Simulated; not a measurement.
# InGaAg2S4: single points about a listed cell

How do energy, forces, pressure and gap of InGaAg2S4 change under moves of single atoms, further strains and shifts, swapped elements? Each case is one self-consistent run.

Program: an electronic-structure code. Level of theory: DFT PBE, scalar-relativistic, plane waves, PAW. These are calculated values, not measurements.

### Step 1. The structure to begin with

The structure is tetragonal, space group I-4 (No. 82). Conventional cell: a = 5.852 Å, b = 5.852 Å, c = 11.032 Å, α = 90.00°, β = 90.00°, γ = 90.00°. In (site symmetry -4) has 4 S at 2.51 Å as nearest neighbours. Around Ga (site symmetry -4) lie 4 S at 2.32 Å. Ag (site symmetry -4) has 4 S at 2.58 Å as nearest neighbours. Around Ag (site symmetry -4) lie 4 S at 2.56 Å. S (site symmetry 1) has 1 Ga at 2.32 Å and 1 In at 2.51 Å and 2 Ag at 2.56 to 2.58 Å as nearest neighbours.

As a file:

```cif
data_structure
_symmetry_space_group_name_H-M 'I-4'
_symmetry_Int_Tables_number 82
_cell_length_a 5.8517
_cell_length_b 5.8517
_cell_length_c 11.0320
_cell_angle_alpha 90.000
_cell_angle_beta 90.000
_cell_angle_gamma 90.000
_cell_volume 377.76
loop_
_atom_site_label
_atom_site_type_symbol
_atom_site_symmetry_multiplicity
_atom_site_Wyckoff_symbol
_atom_site_fract_x
_atom_site_fract_y
_atom_site_fract_z
_atom_site_occupancy
In1 In 2 b 0.50000 0.50000 0.00000 1
Ga1 Ga 2 c 0.00000 0.50000 0.25000 1
Ag1 Ag 2 d 0.50000 0.00000 0.25000 1
Ag2 Ag 2 a 0.00000 0.00000 0.00000 1
S1 S 8 g 0.22726 0.26479 0.36830 1
```

The structure comes from the Materials Project (structure only).

### Step 2. The listed cell as it stands

Input file input.yaml:

```yaml
crystal:
  lattice:
    - [-2.925832, 2.925832, 5.515976]
    - [2.925832, -2.925832, 5.515976]
    - [2.925832, 2.925832, -5.515976]
  atoms:
    - { symbol: In, position: [0.5, 0.5, 0.0] }
    - { symbol: Ga, position: [0.75, 0.25, 0.5] }
    - { symbol: Ag, position: [0.25, 0.75, 0.5] }
    - { symbol: Ag, position: [0.0, 0.0, 0.0] }
    - { symbol: S, position: [0.63309, 0.595562, 0.492049] }
    - { symbol: S, position: [0.103513, 0.141041, 0.507951] }
    - { symbol: S, position: [0.858959, 0.36691, 0.962472] }
    - { symbol: S, position: [0.404438, 0.896487, 0.037528] }
basis:
  ecutwfc: 420
kpoints:
  mp_grid: { grid: [8, 8, 8] }
hamiltonian:
  xc: pbe
scf:
  occupations: { method: gaussian, width: 0.02 }
output:
  forces: true
  stress: true
  eigenvalues: true
  populations: true
```

Launch:

```sh
> dft run input.yaml --threads 1 --pin off --max-ram 2560MiB --backend cpu --events-out ev --progress --plain --runs-dir out
```

Output:

```text
Warning: RAYON_NUM_THREADS=1 ignored (pool sized by the plan → 1); use --threads N
Engine: dft, x86_64-unknown-linux-gnu
Pseudopotentials: kind: paw
Pseudopotential: In, paw, valence charge 13, recommended cutoff 420 eV (normal), In.paw
Pseudopotential: Ga, paw, valence charge 13, recommended cutoff 420 eV (normal), Ga.paw
Pseudopotential: Ag, paw, valence charge 19, recommended cutoff 420 eV (normal), Ag.paw
Pseudopotential: S, paw, valence charge 6, recommended cutoff 420 eV (normal), S.paw
Functional definition: PBE
  parameter kappa = 0.804
  parameter beta = 0.06672455060314922
  exchange = pbe_x(kappa = kappa, mu = beta*pi^2/3)
  correlation = pbe_c(beta = beta)
Crystal: 8 atoms, lattice volume = 188.878 Å³
Basis set: ecut = 420 eV, 3691 PW (Γ), exchange–correlation on 96×96×96 points (8 copies of the dense FFT grid, shifted against one another)
Bands: 53, of which v1, the nominal top of the filled ones, is band 44 counted from 1 (43 counted from 0)
Symmetry: 4 space group operations
Space group: I-4 (ITA 82), of the structure as read, at distance tolerance 5.7e-5 Å
k-points: 78 of 512 (time reversal used)
Non-local potential: In, projectors of the file, l = 0: 2, l = 1: 2, l = 2: 2, l = 3: 2
Non-local potential: Ga, projectors of the file, l = 0: 2, l = 1: 2, l = 2: 3, l = 3: 1
Non-local potential: Ag, projectors of the file, l = 0: 3, l = 1: 2, l = 2: 2, l = 3: 1
Non-local potential: S, projectors of the file, l = 0: 2, l = 1: 2, l = 2: 2
PAW form: soft (Blöchl's): semilocal exchange-correlation on the pseudo side does not see the compensation charge
PAW one-centre angular grid: In, 590 points (default); XC on 64 Gauss nodes
PAW one-centre angular grid: Ga, 590 points (default); XC on 64 Gauss nodes
PAW one-centre angular grid: Ag, 590 points (default); XC on 64 Gauss nodes
PAW one-centre angular grid: S, 110 points (default); XC on 64 Gauss nodes
Initial density: superposition of atomic densities (neutral atoms: chi_scale 0, normalization atom), corrected by the library's trained network
Initial wavefunctions: pseudopotential atomic-orbital guess
Functional: x = pbe(κ = 0.804, μ = 0.2195149727645171), c = pbe(β = 0.06672455060314922)
SCF iter   1: F=—  HF=-28174.041862 eV  |F-HF|=—  |Δ(HF+E_count)|=         —  Δρ=5.44e-4  dr2=3.13e-4  ethr=1.77e-3  ⟨swp⟩=6.4  Hψ=15308  notcnv=0  defer=4
preconditioner: auto → Resta (q_TF=auto, 2.402 Å⁻¹)  ε∞=4.9  [insulator: Δε(μ)=0.614 eV  Ē_g=11.581 eV  σ=0.020 eV  W_gap=1.00  n_scr=36 (ndim 8)  ℏωp=22.9 eV  f_vac=0.072  D(μ)=0.00/eV (n_scr^D=0)  ε∞_Penn≈4.9]
SCF iter   2: F=—  HF=-28174.044018 eV  |F-HF|=—  |Δ(HF+E_count)|=   2.16e-3  Δρ=3.11e-4  dr2=9.09e-5  ethr=3.56e-7  ⟨swp⟩=3.0  Hψ=9481  notcnv=0  defer=202
SCF iter   3: F=—  HF=-28174.044241 eV  |F-HF|=—  |Δ(HF+E_count)|=   2.23e-4  Δρ=8.97e-5  dr2=1.00e-5  ethr=1.03e-7  ⟨swp⟩=2.0  Hψ=5875  notcnv=0  defer=202
SCF iter   4: F=—  HF=-28174.044263 eV  |F-HF|=—  |Δ(HF+E_count)|=   2.24e-5  Δρ=3.42e-5  dr2=1.71e-6  ethr=1.14e-8  ⟨swp⟩=2.0  Hψ=7045  notcnv=0  defer=202
SCF iter   5: F=—  HF=-28174.044265 eV  |F-HF|=—  |Δ(HF+E_count)|=   1.35e-6  Δρ=1.59e-5  dr2=4.58e-7  ethr=1.95e-9  ⟨swp⟩=2.0  Hψ=7045  notcnv=0  defer=202
SCF iter   6: F=-28174.044265 eV  HF=-28174.044265 eV  |F-HF|=2.40e-8  |Δ(HF+E_count)|=   5.52e-7  Δρ=6.57e-6  dr2=6.55e-8  ethr=1.14e-10  ⟨swp⟩=8.1  Hψ=17786  notcnv=0
SCF 1 converged in 6 iterations: F = -28174.044265 eV  dr2 = 6.55e-8
SCF converged after 6 iterations
Free energy (F): -28174.044265 eV
Harris-Foulkes:  -28174.044265 eV  (|F-HF|=2.40e-8)
Internal energy: -28174.044265 eV  (E = F + TS)
E sigma→0 (E₀):  -28174.044265 eV
Fermi energy:    7.048355 eV
--- Per-component energies (eV) ---
  E_band       = -932.568906
  E_kinetic    = 1838.948894
  E_local      = -10830.956411  (includes V_loc(G=0)·N_el)
  E_nonlocal   = 1072.733835
  E_hartree    = 4763.768943
  E_xc         = -1038.070829
  E_vxc        = -970.964188  (∫ρ·V_xc dr)
  E_paw        = -16357.012653  (= ΣΔE_a)
  E_vpaw       = -1569.853312  (= ΣTr[D̂ρ^β])
  E_aug_tail   = 0.000553  (compensation charges beyond the density's cutoff)
  E_ewald      = -7623.456596
  E_smearing   = -0.000000  (= −TS)
  E_closure    = 0.000000  (closes the sum)
  Σ components = -28174.044265   (vs F -28174.044265, Δ=0.00e0)
--- Forces (eV/Å), atoms counted from 1 ---
  atom   1  In    -0.00000000     0.00000000     0.00000000
  atom   2  Ga    -0.00000000    -0.00000000     0.00000000
  atom   3  Ag    -0.00000000     0.00000000     0.00000000
  atom   4  Ag     0.00000000    -0.00000000     0.00000000
  atom   5  S      0.00358584     0.00523900     0.01918133
  atom   6  S     -0.00358584    -0.00523900     0.01918133
  atom   7  S     -0.00523900     0.00358584    -0.01918133
  atom   8  S      0.00523900    -0.00358584    -0.01918133
  max |Σ_I F_I| component: 3.21e-17 eV/Å
--- Stress (GPa, compression-positive) ---
        0.096171       0.000000       0.000000
       -0.000000       0.096171       0.000000
        0.000000       0.000000       0.193752
  P = ⅓ Tr σ = 0.1287 GPa (1.287 kbar)
--- Band table (eV; the first three rows and the last of 78) ---
  k-point 0: bands = ["-83.5857", "-83.5706", "-47.1217", "-47.0887", "-47.0839", "-47.0839", "-47.0769", "-47.0769", "-8.0785", "-8.0734", "-8.0734", "-7.8787", "-7.8718", "-7.7241", "-7.7146", "-7.7146", "-7.5223", "-7.5001", "-6.5939", "-5.1164", "-5.1164", "-5.0826", "-0.0434", "1.8458", "2.4628", "2.5835", "2.8604", "2.8604", "3.0117", "3.0677", "3.0677", "3.2850", "3.6479", "3.6479", "3.9214", "4.0220", "4.2718", "4.6215", "5.0390", "5.0390", "5.0829", "6.5444", "6.5444", "6.7401", "7.3567", "9.6654", "10.1024", "11.4296", "11.5766", "11.5766", "12.0286", "12.2057", "12.2057"]
  k-point 1: bands = ["-83.5857", "-83.5706", "-47.1217", "-47.0887", "-47.0839", "-47.0839", "-47.0769", "-47.0769", "-8.0800", "-8.0742", "-8.0700", "-7.8788", "-7.8716", "-7.7278", "-7.7235", "-7.7152", "-7.5218", "-7.4999", "-6.5194", "-5.1755", "-5.1453", "-5.0861", "0.0217", "1.6878", "2.4504", "2.5614", "2.6772", "2.8638", "3.0445", "3.1521", "3.2850", "3.3827", "3.5703", "3.6987", "3.9627", "4.1503", "4.2290", "4.4857", "4.8635", "5.2368", "5.2763", "5.9029", "6.5072", "6.6101", "7.9910", "9.8677", "10.3332", "10.9954", "11.4667", "11.7016", "12.0119", "12.3438", "12.3909"]
  k-point 2: bands = ["-83.5857", "-83.5706", "-47.1217", "-47.0887", "-47.0839", "-47.0838", "-47.0769", "-47.0769", "-8.0833", "-8.0755", "-8.0616", "-7.8790", "-7.8714", "-7.7553", "-7.7247", "-7.7163", "-7.5207", "-7.4995", "-6.3201", "-5.3244", "-5.2069", "-5.1101", "0.1822", "1.3722", "2.3609", "2.5312", "2.6660", "2.8649", "3.0365", "3.2014", "3.2944", "3.4432", "3.5801", "3.7829", "3.9983", "4.2521", "4.3575", "4.5133", "4.9359", "5.2724", "5.4767", "5.5900", "6.3038", "6.4182", "8.7064", "9.8473", "10.5461", "10.6763", "11.6958", "11.8203", "12.0477", "12.5428", "12.6084"]
  k-point 77: bands = ["-83.5857", "-83.5706", "-47.1217", "-47.0887", "-47.0839", "-47.0839", "-47.0769", "-47.0769", "-8.0770", "-8.0770", "-8.0587", "-7.8786", "-7.8720", "-7.7958", "-7.7042", "-7.7042", "-7.5231", "-7.4996", "-6.0015", "-5.7897", "-5.1414", "-5.1414", "0.5305", "1.0292", "2.6316", "2.6829", "2.8716", "2.8716", "3.1303", "3.1303", "3.3253", "3.6469", "3.7705", "3.7705", "3.8493", "3.9478", "4.2318", "4.3167", "5.5444", "5.5444", "5.5610", "5.6122", "5.9422", "5.9422", "9.3902", "9.7845", "9.8365", "9.8365", "10.2752", "10.4366", "11.5253", "11.5959", "13.8536"]
--- Löwdin populations: 8 sites ---
  site symbol       q [e]
     0     In     12.4921
     1     Ga     12.7091
     2     Ag     18.4228
     3     Ag     18.4185
     4      S      6.3879
     5      S      6.3879
     6      S      6.3879
     7      S      6.3879
  spilling = 0.004614 (of n_electrons = 88.000000)
```

Run time: 1.8 min. Hardware: 1 thread of Intel Xeon at 2.70GHz, shared host; peak memory 0.82 GiB.

Site by site:

| atom | Löwdin electrons |
| --- | --- |
| In1 | 12.49 |
| Ga2 | 12.71 |
| Ag3 | 18.42 |
| Ag4 | 18.42 |
| S5 | 6.39 |
| S6 | 6.39 |
| S7 | 6.39 |
| S8 | 6.39 |

The Löwdin counts miss 0.41 of the 88 electrons, which the atomic orbitals do not span, so they are no charges.

### Step 3. One atom moved

The change: atom 6 (S) moved by 0.15 Å.

input.yaml, as its differences from that of step 2:

```diff
@@ -11,3 +11,3 @@
     - { symbol: S, position: [0.63309, 0.595562, 0.492049] }
-    - { symbol: S, position: [0.103513, 0.141041, 0.507951] }
+    - { symbol: S, position: [0.1111021891, 0.1166273263, 0.4909216559] }
     - { symbol: S, position: [0.858959, 0.36691, 0.962472] }
@@ -26,2 +26 @@
   eigenvalues: true
-  populations: true
```

Launch:

```sh
> dft run input.yaml --threads 1 --pin off --max-ram 2560MiB --backend cpu --events-out ev --progress --plain --runs-dir out
```

Output:

```text
Warning: RAYON_NUM_THREADS=1 ignored (pool sized by the plan → 1); use --threads N
[... 11 set-up lines as earlier in the session ...]
Crystal: 8 atoms, lattice volume = 188.878 Å³
Basis set: ecut = 420 eV, 3691 PW (Γ), exchange–correlation on 96×96×96 points (8 copies of the dense FFT grid, shifted against one another)
Bands: 53, of which v1, the nominal top of the filled ones, is band 44 counted from 1 (43 counted from 0)
Symmetry: 1 space group operations
Space group: P1 (ITA 1), of the structure as read, at distance tolerance 5.7e-5 Å
k-points: 260 of 512 (time reversal used)
[... 12 set-up lines as earlier in the session ...]
SCF iter   1: F=—  HF=-28173.955504 eV  |F-HF|=—  |Δ(HF+E_count)|=         —  Δρ=5.99e-4  dr2=5.23e-4  ethr=1.77e-3  ⟨swp⟩=6.3  Hψ=49967  notcnv=0  defer=12
preconditioner: auto → Resta (q_TF=auto, 2.402 Å⁻¹)  ε∞=4.9  [insulator: Δε(μ)=0.503 eV  Ē_g=11.563 eV  σ=0.020 eV  W_gap=1.00  n_scr=36 (ndim 8)  ℏωp=22.9 eV  f_vac=0.072  D(μ)=0.00/eV (n_scr^D=0)  ε∞_Penn≈4.9]
SCF iter   2: F=—  HF=-28173.958234 eV  |F-HF|=—  |Δ(HF+E_count)|=   2.73e-3  Δρ=3.31e-4  dr2=1.19e-4  ethr=5.94e-7  ⟨swp⟩=2.9  Hψ=30986  notcnv=0  defer=686
SCF iter   3: F=—  HF=-28173.958460 eV  |F-HF|=—  |Δ(HF+E_count)|=   2.26e-4  Δρ=1.20e-4  dr2=1.81e-5  ethr=1.36e-7  ⟨swp⟩=2.0  Hψ=18888  notcnv=0  defer=426
automatic band count: iteration 3 solves 52 bands in place of 53: the levels show a gap, and the empty bands left out lie too high to hold charge; the band table lists the bands solved (type scf.n_extra_bands for more)
SCF iter   4: F=—  HF=-28173.958473 eV  |F-HF|=—  |Δ(HF+E_count)|=   1.32e-5  Δρ=4.15e-5  dr2=3.09e-6  ethr=2.06e-8  ⟨swp⟩=2.0  Hψ=23056  notcnv=0  defer=426
SCF iter   5: F=—  HF=-28173.958475 eV  |F-HF|=—  |Δ(HF+E_count)|=   2.16e-6  Δρ=1.58e-5  dr2=5.36e-7  ethr=3.51e-9  ⟨swp⟩=2.0  Hψ=22934  notcnv=0  defer=426
SCF iter   6: F=-28173.958476 eV  HF=-28173.958476 eV  |F-HF|=3.01e-8  |Δ(HF+E_count)|=   7.61e-7  Δρ=7.07e-6  dr2=7.64e-8  ethr=1.14e-10  ⟨swp⟩=8.4  Hψ=55770  notcnv=0
SCF 1 converged in 6 iterations: F = -28173.958476 eV  dr2 = 7.64e-8
SCF converged after 6 iterations
Free energy (F): -28173.958476 eV
Harris-Foulkes:  -28173.958476 eV  (|F-HF|=3.01e-8)
Internal energy: -28173.958476 eV  (E = F + TS)
E sigma→0 (E₀):  -28173.958476 eV
Fermi energy:    7.062332 eV
--- Per-component energies (eV) ---
  E_band       = -933.385202
  E_kinetic    = 1838.306369
  E_local      = -10843.470507  (includes V_loc(G=0)·N_el)
  E_nonlocal   = 1072.345923
  E_hartree    = 4769.808508
  E_xc         = -1037.986068
  E_vxc        = -970.862330  (∫ρ·V_xc dr)
  E_paw        = -16356.638432  (= ΣΔE_a)
  E_vpaw       = -1569.306735  (= ΣTr[D̂ρ^β])
  E_aug_tail   = 0.000556  (compensation charges beyond the density's cutoff)
  E_ewald      = -7616.324825
  E_smearing   = -0.000000  (= −TS)
  E_closure    = 0.000000  (closes the sum)
  Σ components = -28173.958476   (vs F -28173.958476, Δ=0.00e0)
--- Forces (eV/Å), atoms counted from 1 ---
  atom   1  In    -0.21920381    -0.18213713    -0.14911230
  atom   2  Ga    -0.35889214     0.28264574     0.21612447
  atom   3  Ag    -0.13914483     0.18440565    -0.13320353
  atom   4  Ag    -0.04173597    -0.09617761     0.08401964
  atom   5  S     -0.12009759     0.06621282     0.01667023
  atom   6  S      1.08770227    -0.32050217    -0.02380275
  atom   7  S     -0.12752743     0.05620064     0.03264154
  atom   8  S     -0.08109034     0.00935242    -0.04333333
  max |Σ_I F_I| component: 1.02e-5 eV/Å
--- Stress (GPa, compression-positive) ---
       -0.341733       0.119591       0.208858
        0.119591       0.067603      -0.701930
        0.208858      -0.701930       0.210928
  P = ⅓ Tr σ = -0.0211 GPa (-0.211 kbar)
--- Band table (eV; the first three rows and the last of 260) ---
  k-point 0: bands = ["-83.6430", "-83.5949", "-47.1800", "-47.1479", "-47.1301", "-47.1152", "-47.1013", "-47.0966", "-8.0845", "-8.0796", "-8.0223", "-7.8859", "-7.8800", "-7.7128", "-7.7037", "-7.6752", "-7.5069", "-7.4839", "-6.5412", "-5.1569", "-5.1109", "-5.0860", "0.0609", "1.7911", "2.4367", "2.5459", "2.8538", "2.8851", "2.9201", "3.0094", "3.0338", "3.2620", "3.6055", "3.6374", "3.8884", "3.9831", "4.2108", "4.6396", "4.9696", "5.0689", "5.0788", "6.5806", "6.6283", "6.8103", "7.3144", "9.6413", "9.9605", "11.4285", "11.4726", "11.7250", "12.0467", "12.1236"]
  k-point 1: bands = ["-83.6430", "-83.5949", "-47.1800", "-47.1479", "-47.1301", "-47.1152", "-47.1013", "-47.0966", "-8.0857", "-8.0779", "-8.0223", "-7.8859", "-7.8799", "-7.7183", "-7.7053", "-7.6794", "-7.5063", "-7.4838", "-6.4680", "-5.2043", "-5.1493", "-5.0894", "0.1197", "1.6560", "2.4318", "2.5253", "2.6630", "2.8258", "2.9575", "3.1153", "3.2116", "3.3570", "3.5617", "3.6660", "3.9336", "4.1058", "4.1973", "4.5083", "4.8402", "5.2379", "5.2797", "5.9397", "6.5673", "6.6821", "7.9605", "9.7779", "10.2300", "11.0305", "11.4665", "11.7188", "12.0363", "12.3438"]
  k-point 2: bands = ["-83.6430", "-83.5949", "-47.1800", "-47.1479", "-47.1301", "-47.1152", "-47.1013", "-47.0966", "-8.0882", "-8.0738", "-8.0219", "-7.8860", "-7.8796", "-7.7360", "-7.7076", "-7.6845", "-7.5051", "-7.4834", "-6.2720", "-5.3353", "-5.2223", "-5.1131", "0.2580", "1.3766", "2.3463", "2.4869", "2.6587", "2.7751", "2.9498", "3.1752", "3.2138", "3.4095", "3.5161", "3.7585", "3.9682", "4.2100", "4.3736", "4.5554", "4.9269", "5.2956", "5.5083", "5.6002", "6.3690", "6.4793", "8.6455", "9.6800", "10.5442", "10.7121", "11.7229", "11.8041", "12.0361", "12.5721"]
  k-point 259: bands = ["-83.6430", "-83.5949", "-47.1800", "-47.1479", "-47.1301", "-47.1152", "-47.1013", "-47.0966", "-8.0846", "-8.0716", "-8.0219", "-7.8859", "-7.8803", "-7.7670", "-7.6951", "-7.6703", "-7.5073", "-7.4838", "-5.9577", "-5.7761", "-5.1837", "-5.1311", "0.5352", "1.0396", "2.5117", "2.6533", "2.8153", "2.8676", "3.0311", "3.0934", "3.3572", "3.6325", "3.7216", "3.7658", "3.8892", "3.9913", "4.1923", "4.3043", "5.5082", "5.5555", "5.6115", "5.6526", "5.9103", "6.0418", "9.2868", "9.5952", "9.7999", "9.8558", "10.3113", "10.4193", "11.5326", "11.6417"]
```

It took 5.3 min on 1 thread of Intel Xeon at 2.70GHz, shared host; peak memory 1.7 GiB.

[end of part 1 of 2]
